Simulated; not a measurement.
# Nb3Ir: one candidate structure, part 3 of 3

Aim: relax Nb3Ir from this start, structure reported for this formula (Pm-3n, No. 223), and see where it ends.

DFT PBE, scalar-relativistic, plane waves, PAW. Earlier steps stand in the parts before.

## 4. Variant: chi_scale 0.0

input.yaml reads:

```yaml
crystal:
  lattice:
    - [5.1658990691, 0.0, 0.0]
    - [0.0, 5.1658990691, 0.0]
    - [0.0, 0.0, 5.1658990691]
  atoms:
    - { symbol: Nb, position: [0.25, 0.0, 0.5] }
    - { symbol: Nb, position: [0.5, 0.75, 0.0] }
    - { symbol: Nb, position: [0.75, 0.0, 0.5] }
    - { symbol: Nb, position: [0.5, 0.25, 0.0] }
    - { symbol: Nb, position: [0.0, 0.5, 0.75] }
    - { symbol: Nb, position: [0.0, 0.5, 0.25] }
    - { symbol: Ir, position: [0.0, 0.0, 0.0] }
    - { symbol: Ir, position: [0.5, 0.5, 0.5] }
basis:
  ecutwfc: 420
kpoints:
  mp_grid: { grid: [8, 8, 8] }
hamiltonian:
  xc: pbe
scf:
  occupations: { method: gaussian, width: 0.1 }
  initial_density: { chi_scale: 0.0 }
output:
  forces: true
  eigenvalues: true
  stress: true
```

Run with:

```sh
dft run input.yaml --threads 1 --pin off --max-ram 2560MiB --backend cpu --events-out ev --progress --plain --runs-dir out
```

Output, shortened:

```text
Warning: RAYON_NUM_THREADS=1 ignored (pool sized by the plan → 1); use --threads N
[...]
Pseudopotentials: kind: paw
Pseudopotential: Nb, paw, valence charge 13, recommended cutoff 420 eV (normal), Nb.paw
Pseudopotential: Ir, paw, valence charge 17, recommended cutoff 420 eV (normal), Ir.paw
Functional definition: PBE
[...]
Crystal: 8 atoms, lattice volume = 137.860 Å³
[...]
  atom   5  Nb    -0.00000000    -0.00000000    -0.00000000
  atom   6  Nb    -0.00000000    -0.00000000    -0.00000000
  atom   7  Ir     0.00000000     0.00000000     0.00000000
  atom   8  Ir     0.00000000    -0.00000000    -0.00000000
[...]
--- Stress (GPa, compression-positive) ---
       -0.013685       0.000000      -0.000000
        0.000000      -0.013685       0.000000
       -0.000000       0.000000      -0.013685
  P = ⅓ Tr σ = -0.0137 GPa (-0.137 kbar)
--- Band table (eV; the first three rows and the last of 35) ---
[...]
```

Run time: 27 s. Hardware: 1 thread of Intel Xeon Platinum 8259CL at 2.50GHz (Skylake/Cascade Lake), shared host; peak memory 0.57 GiB.

```csv
run,ending,energy change,pressure (GPa),gap (eV),force (eV/Å),cycles,time
step 3,converged,0,0.0,0.00,0.00,-,2.9 min
variant,converged,0.0 meV/atom,0.0,0.00,0.00,8,27 s
```

With the changed start the energy agrees within 0.5 meV/atom.

## 5. Results

This closing draws on all 3 parts. Changes of volume or cell count from the first structure of part 1.

Formation energies count from the elements, computed with the same settings in runs not shown here.

| quantity | value |
| --- | --- |
| cell | a = 5.166 Å, b = 5.166 Å, c = 5.166 Å, α = 90.00°, β = 90.00°, γ = 90.00° |
| space group | Pm-3n (No. 223) |
| volume | 17.23 Å³/atom |
| gap on the mesh | none (metal) |
| formation energy from the elements | -0.432 eV/atom |

What this shows: The space group stayed Pm-3n, and from the first guess the volume went from 16.92 to 17.23 Å³/atom. With -0.43 eV/atom it lies under the elements, which doesn't yet make it stable against other compounds of them. Spin-orbit coupling is left out for Ir.
